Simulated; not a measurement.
# TaN (101): what the settings of a slab run do, part 3 of 4

How much do vacuum, thickness, mesh, cutoff and the like matter for a slab of TaN (101)? Settings are changed run by run, sound or not.

DFT PBE, scalar-relativistic, plane waves, PAW.

## Step 6: Changed: functional LDA

input.yaml

```yaml
crystal:
  lattice:
    - [2.9501846799, 0.0, 0.0]
    - [-1.47509234, 3.8632593092, 0.0]
    - [0.0, 0.0, 24.9014904014]
  atoms:
    - { symbol: Ta, position: [0.4322387421, 0.8644774841, 0.3011867916] }
    - { symbol: "N", position: [0.7186864905, 0.437372981, 0.3140134502] }
    - { symbol: Ta, position: [0.1509252325, 0.3018504651, 0.3781467432] }
    - { symbol: "N", position: [0.437372981, 0.8747459619, 0.3909734018] }
    - { symbol: Ta, position: [0.869611723, 0.739223446, 0.4551066949] }
    - { symbol: "N", position: [0.1560594714, 0.3121189429, 0.4679333535] }
    - { symbol: Ta, position: [0.5882982135, 0.176596427, 0.5320666465] }
    - { symbol: "N", position: [0.8747459619, 0.7494919238, 0.5448933051] }
    - { symbol: Ta, position: [0.306984704, 0.613969408, 0.6090265982] }
    - { symbol: "N", position: [0.5934324524, 0.1868649048, 0.6218532568] }
    - { symbol: Ta, position: [0.0256711945, 0.0513423889, 0.6859865498] }
    - { symbol: "N", position: [0.3121189429, 0.6242378857, 0.6988132084] }
basis:
  ecutwfc: 420
kpoints:
  mp_grid: { grid: [12, 9, 1] }
hamiltonian:
  xc: lda
scf:
  occupations: { method: gaussian, width: 0.1 }
output:
  forces: true
  stress: true
  eigenvalues: true
  write_density: true
  write_potential: true
  elf: true
  volumetric_format: npy
efield:
  axis: 3
  dipole_correction: true
  ramp_width: 0.04
```

Command:

```bash
$ dft run input.yaml --threads 1 --pin off --max-ram 2560MiB --backend cpu --events-out ev --progress --plain --runs-dir out
```

Output:

```text
[... 38 lines left out ...]
SCF 1 converged in 12 iterations: F = -60349.793854 eV  dr2 = 3.13e-8
WARN: The output density's exchange-correlation potential varies sharply where the density is thin. Do not read a vacuum level from v_tot or v_xc, or from such a field of the output density. On a cell that repeats whose density bears no net charge and no dipole along the vacuum's axis use v_es (v_loc + v_h of the components); under efield.dipole_correction with no amplitude use v_es + v_field, which holds any external_charges[].barrier, or the levels of the report's work_function block, which leave it out; under a non-zero efield.amplitude the vacuum is tilted and has no level; on a cell that repeats and bears such a dipole with no correction it is tilted too, and efield.dipole_correction with no amplitude gives each side of its ramp a level where efield: is served; in a cell that repeats whose density bears a net charge (total_charge, or a fill off its count) it is curved and has none; of a slab under crystal.periodic whose density bears no net charge use v_es, which has a level on each side, short of where the two are joined; of another it falls or rises all the way out and has none; of a slab beside external_charges read slab_vacuum_level instead, which it has where they leave it neutral. The grid or the basis barely resolves most such structure, and the values can differ between equally converged runs; as a rule a tighter scf.convergence.dr2_threshold does not remove it. Where the density itself ripples (under the LDA too) a higher basis.ecutwfc lessens it. The files hold the spikes' plane waves up to the density's cutoff. Files: v_tot_of_output_density and the like, and their columns of v_z.tsv (output.write_potential); v_xc_of_output_density and the like, and their columns of v_comp_z.tsv (output.write_potential_components). Measured: with its Gaussian average of σ = 0.25 Å subtracted twice, the exchange-correlation potential is over 0.1 eV at 111 of the grid points where the equally averaged density (valence and model cores) is under 1e-3 e/Å³, and 0.288 eV at the most among them, at an averaged density of 4.1e-5 e/Å³. The input density's (outcome.potential() and, of a run that writes arrays, v_tot and v_xc) is over 0.1 eV, so measured, at 122 points of its own thin density, 0.287 eV at the most. See output.write_potential in the manual, Limitations
SCF converged after 12 iterations
Free energy (F): -60349.793854 eV
Harris-Foulkes:  -60349.793854 eV  (|F-HF|=3.82e-8)
Internal energy: -60349.762810 eV  (E = F + TS)
E sigma→0 (E₀):  -60349.778332 eV
Entropy (-TS):   -0.031044 eV (-2.587 meV/atom)
Fermi energy:    6.713946 eV
Dipole field:    D = 0.011069 V/Å  (p = 0.017361 e·Å, saw-weighted, corrected)
Work function:   Φ+ = 4.1340 eV   Φ− = 4.4096 eV
Levels:          The Fermi level and band energies are counted from a zero that moves with the ramp; work functions are not
--- Per-component energies (eV) ---
  E_band       = -1730.127413
  E_kinetic    = 2970.152512
  E_local      = -116233.860313  (includes V_loc(G=0)·N_el)
  E_nonlocal   = 398.414164
  E_hartree    = 56820.130352
  E_xc         = -1655.707490
  E_vxc        = -1677.590127  (∫ρ·V_xc dr)
  E_paw        = -49600.085075  (= ΣΔE_a)
  E_vpaw       = -827.604581  (= ΣTr[D̂ρ^β])
  E_aug_tail   = 0.001203  (compensation charges beyond the density's cutoff)
  E_efield     = 0.000096  (sawtooth field / dipole correction)
  E_vefield    = 0.085045  (∫n·V_field dr)
  E_ewald      = 46949.158059
  E_core_change = 2.033681  (= ΣΔE_core)
  E_smearing   = -0.031044  (= −TS)
  E_closure    = 0.000000  (closes the sum)
  Σ components = -60349.793854   (vs F -60349.793854, Δ=0.00e0)
--- Forces (eV/Å), atoms counted from 1 ---
  atom   1  Ta     0.00090092     0.12910260     1.30460187
  atom   2  N     -0.00119534    -0.44749568     0.78287111
  atom   3  Ta     0.00177802     0.20211424    -0.61479535
  atom   4  N     -0.00060308    -0.07488251    -0.42093085
  atom   5  Ta    -0.00062758     0.10864602     0.09577659
  atom   6  N     -0.00032855    -0.01873691    -0.05568707
  atom   7  Ta     0.00027044    -0.08916279     0.02222691
  atom   8  N      0.00247629     0.05561965    -0.14363355
  atom   9  Ta    -0.00167079     0.29600795     1.09936283
  atom  10  N     -0.00636948    -0.17450466     0.00384557
  atom  11  Ta     0.00306087    -1.56527270    -0.49766374
  atom  12  N      0.00229765     1.57855726    -1.57593816
  max |Σ_I F_I| component: 3.61e-5 eV/Å
--- Stress (GPa, compression-positive) ---
       -9.638850       0.003951       0.001693
        0.003951     -15.650454       0.986499
        0.001693       0.986499      -8.124760
  P = ⅓ Tr σ = -11.1380 GPa (-111.380 kbar)
--- Band table (eV; the first three rows and the last of 55) ---
  k-point 0: bands = ["-61.8923", "-61.7752", "-61.5756", "-61.5012", "-61.4604", "-61.4395", "-28.6743", "-28.5450", "-28.5329", "-28.4558", "-28.4157", "-28.2999", "-28.2305", "-28.0918", "-28.0437", "-27.9933", "-27.9363", "-27.8728", "-27.8666", "-27.7925", "-27.7356", "-27.7106", "-27.6729", "-27.6510", "-10.3431", "-9.6800", "-8.9182", "-8.5740", "-8.2078", "-7.3939", "-0.4751", "-0.3416", "0.2247", "0.7977", "1.1985", "1.4535", "1.4717", "1.7761", "1.8685", "2.0018", "2.2557", "2.3939", "2.5082", "2.5685", "2.9022", "2.9772", "3.0759", "3.9775", "4.3635", "4.6057", "5.1334", "5.6434", "6.1424", "6.5260", "6.6863", "7.6424", "7.8307", "8.5350", "8.9959", "9.2102", "9.2306", "9.2970", "9.7505", "10.0354", "10.0551", "10.1980"]
  k-point 1: bands = ["-61.8920", "-61.7748", "-61.5737", "-61.5003", "-61.4614", "-61.4415", "-28.6830", "-28.5761", "-28.5481", "-28.4715", "-28.4120", "-28.3285", "-28.2050", "-28.1085", "-28.0217", "-27.9956", "-27.9204", "-27.8702", "-27.8670", "-27.8018", "-27.7381", "-27.7012", "-27.6662", "-27.6430", "-10.2237", "-9.5767", "-8.8404", "-8.5321", "-8.1541", "-7.3194", "-0.6654", "-0.4656", "-0.0107", "0.5104", "1.2320", "1.3270", "1.5491", "1.7041", "2.0324", "2.0908", "2.3308", "2.5083", "2.5571", "2.6648", "2.9233", "3.0578", "3.1216", "3.8584", "4.4662", "4.6569", "5.4034", "5.6037", "6.0635", "6.3814", "6.6856", "7.6389", "7.8342", "8.1538", "8.9160", "9.0119", "9.3559", "9.4147", "9.7377", "10.0182", "10.0869", "10.1994"]
  k-point 2: bands = ["-61.8913", "-61.7739", "-61.5685", "-61.4978", "-61.4642", "-61.4472", "-28.7076", "-28.6429", "-28.5772", "-28.5099", "-28.4280", "-28.3451", "-28.2054", "-28.1018", "-28.0015", "-27.9970", "-27.8891", "-27.8797", "-27.8452", "-27.8200", "-27.7424", "-27.6785", "-27.6543", "-27.6241", "-9.8918", "-9.2930", "-8.6410", "-8.4430", "-8.0188", "-7.1249", "-0.9541", "-0.8974", "-0.4101", "-0.0265", "0.7613", "1.4124", "1.6875", "1.8198", "1.9420", "2.3385", "2.3887", "2.7067", "2.7804", "2.8939", "2.9649", "3.0827", "3.2688", "3.9214", "4.6721", "4.7505", "5.4606", "5.5784", "5.9626", "6.3428", "6.7695", "7.4344", "7.6531", "7.8852", "8.4502", "8.9430", "9.2724", "9.4005", "9.6677", "9.9281", "9.9348", "10.2234"]
  k-point 54: bands = ["-61.8571", "-61.7373", "-61.5234", "-61.4568", "-61.4337", "-61.4223", "-28.6967", "-28.6639", "-28.5783", "-28.5358", "-28.5140", "-28.4797", "-28.4594", "-28.4206", "-28.3476", "-28.2635", "-28.1898", "-28.0659", "-27.9811", "-27.9435", "-27.9128", "-27.8873", "-27.8240", "-27.7946", "-8.5593", "-8.4545", "-8.3658", "-8.3115", "-7.6508", "-6.5968", "-1.1311", "-0.6032", "-0.5075", "-0.1803", "-0.0257", "0.4744", "0.6225", "0.9280", "1.1118", "1.5299", "1.8097", "1.8292", "2.0112", "2.2739", "2.5403", "3.0400", "3.4395", "4.0149", "4.3458", "5.0949", "5.6239", "6.0015", "6.2717", "6.9949", "7.4629", "8.3257", "8.7795", "8.8947", "9.2687", "9.7406", "10.0036", "10.4449", "10.5950", "10.7790", "10.9815", "11.1783"]
```

It took 94 s on 1 thread of Intel Xeon 6975P-C (Granite Rapids), shared host; peak memory 0.91 GiB.

From the log: work function 4.13 eV (top face), 4.41 eV (bottom face); dipole along +c 0.017 e·Å per cell.

## Step 7: Try: dipole correction along a

input.yaml, as its differences from that of step 6:

```diff
@@ -23,3 +23,3 @@
 hamiltonian:
-  xc: lda
+  xc: pbe
 scf:
@@ -30,8 +30,4 @@
   eigenvalues: true
-  write_density: true
-  write_potential: true
-  elf: true
-  volumetric_format: npy
 efield:
-  axis: 3
+  axis: 1
   dipole_correction: true
```

Command:

```bash
$ dft run input.yaml --threads 1 --pin off --max-ram 2560MiB --backend cpu --events-out ev --progress --plain --runs-dir out
```

Output:

```text
Warning: RAYON_NUM_THREADS=1 ignored (pool sized by the plan → 1); use --threads N
[... 9 set-up lines as earlier in the session ...]
Crystal: 12 atoms, lattice volume = 283.810 Å³
Basis set: ecut = 420 eV, 5459 PW (Γ), exchange–correlation on 40×60×360 points (8 copies of the dense FFT grid, shifted against one another)
Bands: 66, of which v1, the nominal top of the filled ones, is band 54 counted from 1 (53 counted from 0)
[... 1 set-up line as earlier in the session ...]
k-points: 55 of 108 (time reversal used)
[... 8 set-up lines as earlier in the session ...]
Error: efield: ion 4 (Ta) at fractional coordinate 0.8696 along the field axis lies inside the sawtooth ramp with 2 of the planes that the density is read on at each end, [0.8302, 0.0702] — the ramp must sit in vacuum (an ion there feels the fictitious reversed slope); set or move the ramp (efield.ramp_position / ramp_width) or move the geometry
```

Run time: 0.68 s. Hardware: 1 thread of Intel Xeon 6975P-C (Granite Rapids), shared host; peak memory 0.59 GiB.

The program refused the input.

## Step 8: Setting: at most 5 SCF cycles

input.yaml, as its differences from that of step 7:

```diff
@@ -26,2 +26,3 @@
   occupations: { method: gaussian, width: 0.1 }
+  max_iter: 5
 output:
@@ -31,3 +32,3 @@
 efield:
-  axis: 1
+  axis: 3
   dipole_correction: true
```

Command:

```bash
$ dft run input.yaml --threads 1 --pin off --max-ram 2560MiB --backend cpu --events-out ev --progress --plain --runs-dir out
```

Output:

```text
Warning: crystal.symmetry: narrowed to the stabiliser of the k-point mesh — unitary ops 2 → 1; excluded 1 operation that carries a point of the 12×9×1 mesh (shift [0, 0, 0]) off the mesh (the run samples exactly the mesh kpoints.mp_grid names, as under crystal.symmetry.detect: false, and its converged state has the mesh's symmetry, not the crystal's; ε∞, the Born charges and the force constants of a linear response (`dielectric:` by the response, `phonons.method: dfpt`) are averaged over those of the crystal's operations that the state keeps within a tolerance, where `mesh_tensors`, `unaveraged_element` or `gamma_mean_max_change_ev_ang2` stands beside them; a row that `dielectric.field_direction` solves alone is averaged likewise, with nothing beside; a Γ-centred mesh of equal divisions is mapped onto itself by every operation and keeps the whole group, as does a half-shifted one under kpoints.further_shifts: images)
Warning: RAYON_NUM_THREADS=1 ignored (pool sized by the plan → 1); use --threads N
[... 9 set-up lines as earlier in the session ...]
Crystal: 12 atoms, lattice volume = 283.810 Å³
Basis set: ecut = 420 eV, 5459 PW (Γ), exchange–correlation on 40×60×360 points (8 copies of the dense FFT grid, shifted against one another)
Bands: 66, of which v1, the nominal top of the filled ones, is band 54 counted from 1 (53 counted from 0)
[... 1 set-up line as earlier in the session ...]
k-points: 55 of 108 (time reversal used)
[... 8 set-up lines as earlier in the session ...]
SCF iter   1: F=—  HF=-61906.651668 eV  |F-HF|=—  |Δ(HF+E_count)|=         —  Δρ=6.87e-3  dr2=4.45e-1  ethr=1.77e-3  p=-0.012 e·Å  D=-7.95e-3 V/Å  ΔV_dip=0.20 eV  dr2_dipole=3.17e-1  V_vac-E_F(+/−)=4.06/3.87 eV  ⟨swp⟩=7.9  Hψ=17887  notcnv=0
efield: sawtooth ramp at fractional position 0.9800 (placed from the atoms, in the widest stretch of the axis that holds none; the zero of the levels goes with the place), width 0.0400; the density the first Hamiltonian is built on has a dipole p = -0.012 e·Å; the dipole correction subtracts the counter field D = -7.95e-3 V/Å, which shifts the + side's vacuum level by +0.20 eV against the − side's; the planar-averaged density in the ramp window peaks in size at 4.6e-5 e/Å³
preconditioner: auto → LDOS  [metal: Δε(μ)=0.011 eV  Ē_g=8.795 eV  σ=0.100 eV  W_gap=0.06  n_scr=56 (ndim 8)  ℏωp=17.1 eV  f_vac=0.472  D(μ)=5.28/eV (n_scr^D=28)  β→1.0]
SCF iter   2: F=—  HF=-61906.636256 eV  |F-HF|=—  |Δ(HF+E_count)|=   1.54e-2  Δρ=3.72e-3  dr2=1.52e-1  ethr=4.12e-4  p=0.029 e·Å  D=1.86e-2 V/Å  ΔV_dip=-0.46 eV  dr2_dipole=1.53e-3  V_vac-E_F(+/−)=3.62/4.09 eV  ⟨swp⟩=3.1  Hψ=5817  notcnv=0  defer=339
SCF iter   3: F=—  HF=-61906.636016 eV  |F-HF|=—  |Δ(HF+E_count)|=   2.40e-4  Δρ=2.37e-3  dr2=4.53e-2  ethr=1.40e-4  p=0.015 e·Å  D=9.47e-3 V/Å  ΔV_dip=-0.24 eV  dr2_dipole=1.91e-2  V_vac-E_F(+/−)=3.82/4.06 eV  ⟨swp⟩=13.5  Hψ=29001  notcnv=0
SCF iter   4: F=—  HF=-61906.630826 eV  |F-HF|=—  |Δ(HF+E_count)|=   5.19e-3  Δρ=7.23e-4  dr2=8.49e-3  ethr=4.20e-5  p=0.019 e·Å  D=1.22e-2 V/Å  ΔV_dip=-0.30 eV  dr2_dipole=5.79e-3  V_vac-E_F(+/−)=3.79/4.09 eV  ⟨swp⟩=11.1  Hψ=24660  notcnv=0
SCF iter   5: F=—  HF=-61906.629924 eV  |F-HF|=—  |Δ(HF+E_count)|=   9.02e-4  Δρ=3.71e-4  dr2=2.24e-3  ethr=7.86e-6  p=0.023 e·Å  D=1.47e-2 V/Å  ΔV_dip=-0.37 eV  dr2_dipole=1.25e-3  V_vac-E_F(+/−)=3.76/4.12 eV  ⟨swp⟩=11.3  Hψ=23334  notcnv=0
Error: did not converge after 5 iterations: dr2 = 2.24e-3 (threshold 1.00e-7), under the density mixer `msr1`, which `scf.mixing.algorithm: auto` chose by the deck's other keys (type `scf.mixing.algorithm: msr1` to keep it); raise `scf.max_iter`, which need not help a stalled SCF, or adjust the mixing (`scf.mixing`) or, under a smearing, its width (`scf.occupations.width`, in either direction: another width is another result); this run sums exchange and correlation on more points than the dense box has (`basis.xc_grid`), where a deck that converges on the dense box may not converge: try another level (where the key is left out runs that use forces, runs that use the stress, dielectric runs by a finite field, finite-displacement phonons, runs of phonons.displacement_patterns under a GGA or a meta-GGA, phonons by method: dfpt, dielectric runs by the response, runs on support functions, runs on PAW files under a meta-GGA or a hybrid on one, runs at kind: all_electron or under a hybrid on a GGA, runs under a text's formulas of a gradient, and runs on PAW files that evaluate rPW86 or Becke's exchange or LYP's correlation can take a finer level, which can go by the root key accuracy; a number is taken as typed), or, where it is served, `1`, the dense box, on which forces and the stress change with where the atoms sit on the grid; a lower level also moves a field's Born charges, by the response (dielectric, § Limitations, in the input reference) or by a finite field; under a meta-GGA, try another mixer (`scf.mixing.algorithm: anderson` or `broyden`); mind that the stability of the state on which such a run converges can go unchecked at the default of `scf.lower_state_search`; see `basis.xc_grid`, Limitations — the other mixer that `auto` picks from is left to try (`scf.mixing.algorithm: broyden`); it can need more iterations, either can converge an SCF that the other leaves open, and the two can end on different states; the input reference at `scf.mixing.algorithm` says more, and from which start to try it
```

Run time: 60 s. Hardware: 1 thread of Intel Xeon 6975P-C (Granite Rapids), shared host; peak memory 0.89 GiB.

The run did not reach its result, so its numbers are not used.

## Step 9: Try: no dipole correction, vacuum of 15 Å

input.yaml, as its differences from that of step 8:

```diff
@@ -26,3 +26,2 @@
   occupations: { method: gaussian, width: 0.1 }
-  max_iter: 5
 output:
@@ -31,5 +30 @@
   eigenvalues: true
-efield:
-  axis: 3
-  dipole_correction: true
-  ramp_width: 0.04
```

Command:

```bash
$ dft run input.yaml --threads 1 --pin off --max-ram 2560MiB --backend cpu --events-out ev --progress --plain --runs-dir out
```

Output, shortened:

```text
[...]
SCF converged after 12 iterations
Free energy (F): -61906.630623 eV
[...]
E sigma→0 (E₀):  -61906.615681 eV
Entropy (-TS):   -0.029884 eV (-2.490 meV/atom)
Fermi energy:    7.046890 eV
[...]
--- Forces (eV/Å), atoms counted from 1 ---
  atom   1  Ta     0.00123132     0.24871016     0.47763840
  atom   2  N     -0.00194788    -0.48786190     0.46305614
  atom   3  Ta     0.00195190     0.22254783    -0.61083490
[...]
  atom   5  Ta    -0.00077990     0.10149342     0.10201381
  atom   6  N     -0.00036214    -0.02038901    -0.05576939
  atom   7  Ta     0.00027499    -0.08100073     0.01893490
  atom   8  N      0.00253576     0.04982040    -0.14182886
[...]
--- Stress (GPa, compression-positive) ---
       -2.859790       0.004119       0.002144
        0.004119      -8.113011       0.451614
        0.002144       0.451615      -1.893023
  P = ⅓ Tr σ = -4.2886 GPa (-42.886 kbar)
--- Band table (eV; the first three rows and the last of 55) ---
[...]
```

Run time: 63 s. Hardware: 1 thread of Intel Xeon 6975P-C (Granite Rapids), shared host; peak memory 0.94 GiB.

(Part 3 of 4 ends here.)
